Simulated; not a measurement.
**C2HCl3Hf: one molecule under many settings**

How do the results and run time of C2HCl3Hf respond when the settings are drawn wide?

Computed with an electronic-structure code, Gaussian basis. Level: the settings change from run to run.

## 1. The geometry

The structure was relaxed beforehand with PBE0-D4 in a triple-zeta def2 set. Hf takes a core potential in def2 sets; no spin-orbit term is included.

SMILES `C#[C][Hf]([Cl])([Cl])[Cl]`, 7 atoms, charge 0, spin multiplicity 1.

Atoms are counted from 1 here; the program's logs count them from 0.

Bond lengths: C1–C2 1.215 Å, C1–H7 1.068 Å, C2–Hf3 2.150 Å, Hf3–Cl4 2.322 Å, Hf3–Cl5 2.322 Å, Hf3–Cl6 2.322 Å. Angles: C2–C1–H7 180.0°, C1–C2–Hf3 179.9°, C2–Hf3–Cl4 108.1°, C2–Hf3–Cl5 108.1°, C2–Hf3–Cl6 108.1°, Cl4–Hf3–Cl5 110.8°, Cl4–Hf3–Cl6 110.8°, Cl5–Hf3–Cl6 110.8°.

## 2. revPBE/x2c-TZVPPall

Contents of in.yaml:

```yaml
crystal:
  periodic: [false, false, false]
  atoms:
    - {symbol: C, position_ang: [0.037392, -2.157281, -0.647116]}
    - {symbol: C, position_ang: [0.016268, -0.993807, -0.298351]}
    - {symbol: Hf, position_ang: [-0.018761, 1.065247, 0.319422]}
    - {symbol: Cl, position_ang: [1.519885, 1.327487, 2.038063]}
    - {symbol: Cl, position_ang: [0.554673, 2.375934, -1.509044]}
    - {symbol: Cl, position_ang: [-2.165471, 1.562200, 1.050687]}
    - {symbol: H, position_ang: [0.056015, -3.179770, -0.953661]}
basis:
  gaussian: {orbitals: x2c-TZVPPall}
hamiltonian: {xc: {name: revPBE}}
output: {forces: true}
```

Run with:

```console
$ dft run in.yaml --threads 4 --pin off --events-out ev --progress --plain --max-ram 10444MiB
```

The program printed:

```text
Functional definition: revPBE
  name "revPBE"
  cite "Zhang & Yang, Phys. Rev. Lett. 80, 890 (1998) doi:10.1103/PhysRevLett.80.890"
  cite "Perdew, Burke & Ernzerhof, Phys. Rev. Lett. 77, 3865 (1996) doi:10.1103/PhysRevLett.77.3865"
  parameter kappa = 1.245
  parameter beta = 0.06672455060314922
  exchange = pbe_x(kappa = kappa, mu = beta*pi^2/3)
  correlation = pbe_c(beta = beta)
2105 factors; their error is unknown
mean field evaluation 1: about -450134.1445 eV, gradient 7.0e1 eV
mean field evaluation 2: about -450001.1539 eV, gradient 2.2e2 eV
mean field evaluation 4: about -450138.5379 eV, gradient 4.8e1 eV
mean field evaluation 8: about -450143.7652 eV, gradient 6.8e-1 eV
mean field evaluation 16: about -450143.7477 eV, gradient 1.5e-3 eV
mean field -450143.74768279 eV, -16542.4776089515 hartree, gradient 6.8e-6 eV, S^2 0.000000; 0 other end points of the search recorded, 0 dependent functions left out
the calculation of the forces begins
reference -450143.74776672 eV, -16542.4776120359 hartree; 68, 68 occupied and 231, 231 virtual orbitals, 2105 factors
Total energy: -450143.74776672 eV, -16542.4776120359 hartree
Relativity: scalar
Atom 0 at     0.037392    -2.157281    -0.647116 Å, force     0.020385    -1.125304    -0.337471 eV/Å
Atom 1 at     0.016268    -0.993807    -0.298351 Å, force    -0.025077     1.395961     0.418507 eV/Å
Atom 2 at    -0.018761     1.065247     0.319422 Å, force     0.002188    -0.131758    -0.039353 eV/Å
Atom 3 at     1.519885     1.327487     2.038063 Å, force     0.061023     0.010395     0.068056 eV/Å
Atom 4 at     0.554673     2.375934    -1.509044 Å, force     0.022715     0.051668    -0.072490 eV/Å
Atom 5 at    -2.165471     1.562200     1.050687 Å, force    -0.084976     0.019222     0.028739 eV/Å
Atom 6 at     0.056015    -3.179770    -0.953661 Å, force     0.003742    -0.220185    -0.065989 eV/Å
Dipole moment:     0.005337    -0.297997    -0.089405 e Å
```

It took 6.5 s on 4 threads of Arm Neoverse V2, shared host; peak memory 0.71 GiB.

Largest force 1.458 eV/Å, dipole 1.49 D.

## 3. B3LYP5/def2-TZVP

This run has atoms shaken by 0.08 Å, density fitting with def2-universal-jkfit, relativity set to none, high accuracy.

Contents of in.yaml:

```yaml
crystal:
  periodic: [false, false, false]
  atoms:
    - {symbol: C, position_ang: [0.016751, -2.356035, -0.687210]}
    - {symbol: C, position_ang: [-0.057488, -0.984775, -0.294872]}
    - {symbol: Hf, position_ang: [-0.107187, 0.927242, 0.358732]}
    - {symbol: Cl, position_ang: [1.529151, 1.359087, 1.957353]}
    - {symbol: Cl, position_ang: [0.547988, 2.465524, -1.545589]}
    - {symbol: Cl, position_ang: [-2.197380, 1.502264, 1.052496]}
    - {symbol: H, position_ang: [0.061688, -3.130762, -1.034175]}
basis:
  gaussian: {orbitals: def2-TZVP, fitting: {mean_field: def2-universal-jkfit}}
hamiltonian: {xc: {name: B3LYP5}, pseudopotentials: {relativity: none}}
accuracy: high
output: {forces: true}
```

The command is unchanged.

The program printed:

```text
Functional definition: B3LYP5
  name "B3LYP5"
  cite "Stephens, Devlin, Chabalowski & Frisch, J. Phys. Chem. 98, 11623 (1994) doi:10.1021/j100096a001"
  cite "Becke, Phys. Rev. A 38, 3098 (1988) doi:10.1103/PhysRevA.38.3098"
  cite "Lee, Yang & Parr, Phys. Rev. B 37, 785 (1988) doi:10.1103/PhysRevB.37.785"
  cite "Vosko, Wilk & Nusair, Can. J. Phys. 58, 1200 (1980) doi:10.1139/p80-159"
  parameter a0 = 0.2
  parameter ax = 0.72
  parameter ac = 0.81
  exchange = (1 - a0 - ax)*slater_x + ax*b88_x + a0*exact_x
  correlation = (1 - ac)*vwn5_c + ac*lyp_c
779 factors; integrals over basis functions are off by at most 3.1e-1 eV
mean field evaluation 1: about -40957.4654 eV, gradient 4.4e1 eV
mean field evaluation 2: about -40928.5818 eV, gradient 1.1e2 eV
mean field evaluation 4: about -40960.9582 eV, gradient 2.6e1 eV
mean field evaluation 8: about -40962.6372 eV, gradient 9.5e-2 eV
mean field evaluation 16: about -40962.6380 eV, gradient 5.6e-5 eV
mean field -40962.63797439 eV, -1505.3491800855 hartree, gradient 1.7e-8 eV, S^2 0.000000; 0 other end points of the search recorded, 0 dependent functions left out
the calculation of the forces begins
reference -40962.63801929 eV, -1505.3491817356 hartree; 38, 38 occupied and 181, 181 virtual orbitals, 779 factors
Total energy: -40962.63801929 eV, -1505.3491817356 hartree
Atom 0 at     0.016751    -2.356035    -0.687210 Å, force    -1.479924    26.302521     9.688707 eV/Å
Atom 1 at    -0.057488    -0.984775    -0.294872 Å, force     0.642434   -13.724109    -3.855359 eV/Å
Atom 2 at    -0.107187     0.927242     0.358732 Å, force     1.509341     3.893892    -1.258654 eV/Å
Atom 3 at     1.529151     1.359087     1.957353 Å, force     0.093785    -0.152460     0.310235 eV/Å
Atom 4 at     0.547988     2.465524    -1.545589 Å, force    -0.558856    -1.224202     1.321584 eV/Å
Atom 5 at    -2.197380     1.502264     1.052496 Å, force    -1.086696     0.159840     0.430244 eV/Å
Atom 6 at     0.061688    -3.130762    -1.034175 Å, force     0.879917   -15.255483    -6.636756 eV/Å
Dipole moment:    -0.135942    -0.724135     0.060879 e Å
```

Wall time 6.5 s (4 threads of Arm Neoverse V2, shared host); peak memory 0.51 GiB.

Largest force 28.069 eV/Å, dipole 3.55 D.

## 4. wB97X/def2-TZVPD

Options: charge +1, multiplicity 2, coordinates scaled by 0.96, density fitting with def2-universal-jkfit.

Contents of in.yaml:

```yaml
crystal:
  periodic: [false, false, false]
  atoms:
    - {symbol: C, position_ang: [0.035896, -2.070990, -0.621231]}
    - {symbol: C, position_ang: [0.015617, -0.954054, -0.286417]}
    - {symbol: Hf, position_ang: [-0.018010, 1.022637, 0.306645]}
    - {symbol: Cl, position_ang: [1.459089, 1.274388, 1.956540]}
    - {symbol: Cl, position_ang: [0.532486, 2.280897, -1.448682]}
    - {symbol: Cl, position_ang: [-2.078853, 1.499712, 1.008659]}
    - {symbol: H, position_ang: [0.053775, -3.052580, -0.915514]}
basis:
  gaussian: {orbitals: def2-TZVPD, fitting: {mean_field: def2-universal-jkfit}}
total_charge: 1
magnetization: {spin_polarized: true, initial_magnetization: 1}
hamiltonian: {xc: {name: wB97X}}
```

The command is unchanged.

The program printed:

```text
Functional definition: wB97X
  name "wB97X"
  cite "Chai & Head-Gordon, J. Chem. Phys. 128, 084106 (2008) doi:10.1063/1.2834918"
  cite "Becke, J. Chem. Phys. 107, 8554 (1997) doi:10.1063/1.475007"
  parameter omega = 0.3/bohr
  parameter cx = 0.157706
  parameter cx1 = 0.726479
  parameter cx2 = 1.04760
  parameter cx3 = -5.70635
  parameter cx4 = 13.2794
  parameter css1 = -4.33879
  parameter css2 = 18.2308
  parameter css3 = -31.7430
  parameter css4 = 17.2901
  parameter cos1 = 2.37031
  parameter cos2 = -11.3995
  parameter cos3 = 6.58405
  parameter cos4 = -3.78132
  # The coefficients of nought are those of the uniform gas.
  exchange = spin_sum(e_x_unif_sr(omega)*poly(b97_u_x, 1 - cx, cx1, cx2, cx3, cx4)) + cx*exact_x_sr(omega)
      + exact_x_lr(omega)
  correlation = spin_sum(e_c_pw_same_spin*poly(b97_u_same, 1, css1, css2, css3, css4))
      + integral(e_c_pw_opposite_spin*poly(b97_u_opposite, 1, cos1, cos2, cos3, cos4))
779 factors; integrals over basis functions are off by at most 3.1e-1 eV
779 factors; integrals over basis functions are off by at most 5.1e-4 eV
mean field evaluation 1: about -40952.9387 eV, gradient 3.7e1 eV
mean field evaluation 2: about -40948.0264 eV, gradient 4.6e1 eV
mean field evaluation 4: about -40959.1606 eV, gradient 4.7e0 eV
mean field evaluation 8: about -40959.3142 eV, gradient 3.6e-1 eV
mean field evaluation 16: about -40959.3152 eV, gradient 9.0e-3 eV
mean field evaluation 32: about -40960.1574 eV, gradient 5.4e-1 eV
mean field evaluation 64: about -40960.1567 eV, gradient 6.6e-1 eV
mean field -40960.15888555 eV, -1505.2580752511 hartree, gradient 2.0e-6 eV, S^2 0.754334; 6 other end points of the search recorded, 0 dependent functions left out
reference -40960.15882274 eV, -1505.2580729429 hartree; 38, 37 occupied and 226, 227 virtual orbitals, 779 factors
Total energy: -40960.15882274 eV, -1505.2580729429 hartree
```

Run time: 7.8 min. Hardware: 4 threads of Arm Neoverse V2, shared host; peak memory 1.8 GiB.

⟨S²⟩ 0.754.

## 5. wPBEh/def2-TZVPD

This run has charge -1, multiplicity 2, atoms shaken by 0.15 Å, high accuracy.

Contents of in.yaml:

```yaml
crystal:
  periodic: [false, false, false]
  atoms:
    - {symbol: C, position_ang: [-0.232132, -2.170298, -1.100199]}
    - {symbol: C, position_ang: [-0.078485, -1.161319, -0.314550]}
    - {symbol: Hf, position_ang: [-0.145056, 1.352731, 0.228863]}
    - {symbol: Cl, position_ang: [1.448567, 1.281635, 2.428679]}
    - {symbol: Cl, position_ang: [0.332604, 2.340451, -1.439608]}
    - {symbol: Cl, position_ang: [-2.255469, 1.499981, 1.013698]}
    - {symbol: H, position_ang: [0.289115, -3.345363, -1.234766]}
basis:
  gaussian: {orbitals: def2-TZVPD}
total_charge: -1
magnetization: {spin_polarized: true, initial_magnetization: 1}
hamiltonian: {xc: {name: wPBEh}}
accuracy: high
```

Launched as before.

The program printed:

```text
Functional definition: wPBEh
  name "wPBEh"
  cite "Heyd, Scuseria & Ernzerhof, J. Chem. Phys. 118, 8207 (2003) doi:10.1063/1.1564060"
  cite "Krukau, Vydrov, Izmaylov & Scuseria, J. Chem. Phys. 125, 224106 (2006) doi:10.1063/1.2404663"
  cite "Heyd & Scuseria, J. Chem. Phys. 120, 7274 (2004) doi:10.1063/1.1668634"
  cite "Ernzerhof & Perdew, J. Chem. Phys. 109, 3313 (1998) doi:10.1063/1.476928"
  cite "Perdew, Burke & Ernzerhof, Phys. Rev. Lett. 77, 3865 (1996) doi:10.1103/PhysRevLett.77.3865"
  parent pbe
  parameter a = 0.25
  parameter omega = 0.11/bohr
  exchange = wpbe_x - a*pbe_x_sr(omega) + a*exact_x_sr(omega)
  correlation = pbe_c
4142 factors; integrals over basis functions are off by at most 1.1e-6 eV
197 factors; integrals over basis functions are off by at most 3.6e-8 eV
mean field evaluation 1: about -40943.5948 eV, gradient 3.9e1 eV
mean field evaluation 2: about -40568.9574 eV, gradient 1.9e2 eV
mean field evaluation 4: about -40955.0990 eV, gradient 9.2e0 eV
mean field evaluation 8: about -40955.7109 eV, gradient 4.4e-1 eV
mean field evaluation 16: about -40955.8196 eV, gradient 1.8e-2 eV
mean field evaluation 32: about -40955.8196 eV, gradient 3.6e-5 eV
mean field evaluation 64: about -40955.7139 eV, gradient 1.1e0 eV
mean field -40955.81961321 eV, -1505.0986099338 hartree, gradient 2.3e-8 eV, S^2 0.759063; 6 other end points of the search recorded, 0 dependent functions left out
reference -40955.81961871 eV, -1505.0986101360 hartree; 39, 38 occupied and 225, 226 virtual orbitals, 4142 factors
Total energy: -40955.81961871 eV, -1505.0986101360 hartree
```

Wall time 59 s (4 threads of Arm Neoverse V2, shared host); peak memory 2.6 GiB.

⟨S²⟩ 0.759.

## 6. revPBE/def2-TZVPD

Set apart from the defaults: charge +1, multiplicity 2, D3(BJ) dispersion, the search for lower states set to light.

Contents of in.yaml:

```yaml
crystal:
  periodic: [false, false, false]
  atoms:
    - {symbol: C, position_ang: [0.037392, -2.157281, -0.647116]}
    - {symbol: C, position_ang: [0.016268, -0.993807, -0.298351]}
    - {symbol: Hf, position_ang: [-0.018761, 1.065247, 0.319422]}
    - {symbol: Cl, position_ang: [1.519885, 1.327487, 2.038063]}
    - {symbol: Cl, position_ang: [0.554673, 2.375934, -1.509044]}
    - {symbol: Cl, position_ang: [-2.165471, 1.562200, 1.050687]}
    - {symbol: H, position_ang: [0.056015, -3.179770, -0.953661]}
basis:
  gaussian: {orbitals: def2-TZVPD}
total_charge: 1
magnetization: {spin_polarized: true, initial_magnetization: 1}
hamiltonian: {xc: {name: revPBE}, dispersion: d3bj}
scf: {lower_state_search: light}
```

Same command.

The program printed:

```text
Functional definition: revPBE
  name "revPBE"
  cite "Zhang & Yang, Phys. Rev. Lett. 80, 890 (1998) doi:10.1103/PhysRevLett.80.890"
  cite "Perdew, Burke & Ernzerhof, Phys. Rev. Lett. 77, 3865 (1996) doi:10.1103/PhysRevLett.77.3865"
  parameter kappa = 1.245
  parameter beta = 0.06672455060314922
  exchange = pbe_x(kappa = kappa, mu = beta*pi^2/3)
  correlation = pbe_c(beta = beta)
1606 factors; their error is unknown
mean field evaluation 1: about -40943.1631 eV, gradient 4.8e1 eV
mean field evaluation 2: about -40800.4911 eV, gradient 1.2e2 eV
mean field evaluation 4: about -40948.7610 eV, gradient 3.3e1 eV
mean field evaluation 8: about -40955.2408 eV, gradient 8.5e0 eV
mean field evaluation 16: about -40955.8564 eV, gradient 3.6e-1 eV
mean field evaluation 32: about -40955.8686 eV, gradient 1.2e-4 eV
mean field evaluation 64: about -40955.8581 eV, gradient 5.9e-1 eV
mean field evaluation 96: about -40955.1981 eV, gradient 4.0e0 eV
mean field evaluation 128: about -40955.0092 eV, gradient 8.9e0 eV
mean field evaluation 160: about -40955.7797 eV, gradient 3.1e0 eV
mean field evaluation 192: about -40955.8627 eV, gradient 1.3e-1 eV
mean field -40955.86865958 eV, -1505.1004123546 hartree, gradient 1.9e-6 eV, S^2 0.753430; 20 other end points of the search recorded, 0 dependent functions left out
reference -40955.86875885 eV, -1505.1004160028 hartree; 38, 37 occupied and 226, 227 virtual orbitals, 1606 factors
Total energy: -40956.34516604 eV, -1505.1179236440 hartree
```

Run time: 3.3 min. Hardware: 4 threads of Arm Neoverse V2, shared host; peak memory 1.1 GiB.

⟨S²⟩ 0.753.

(Continued in part 2 of 2.)
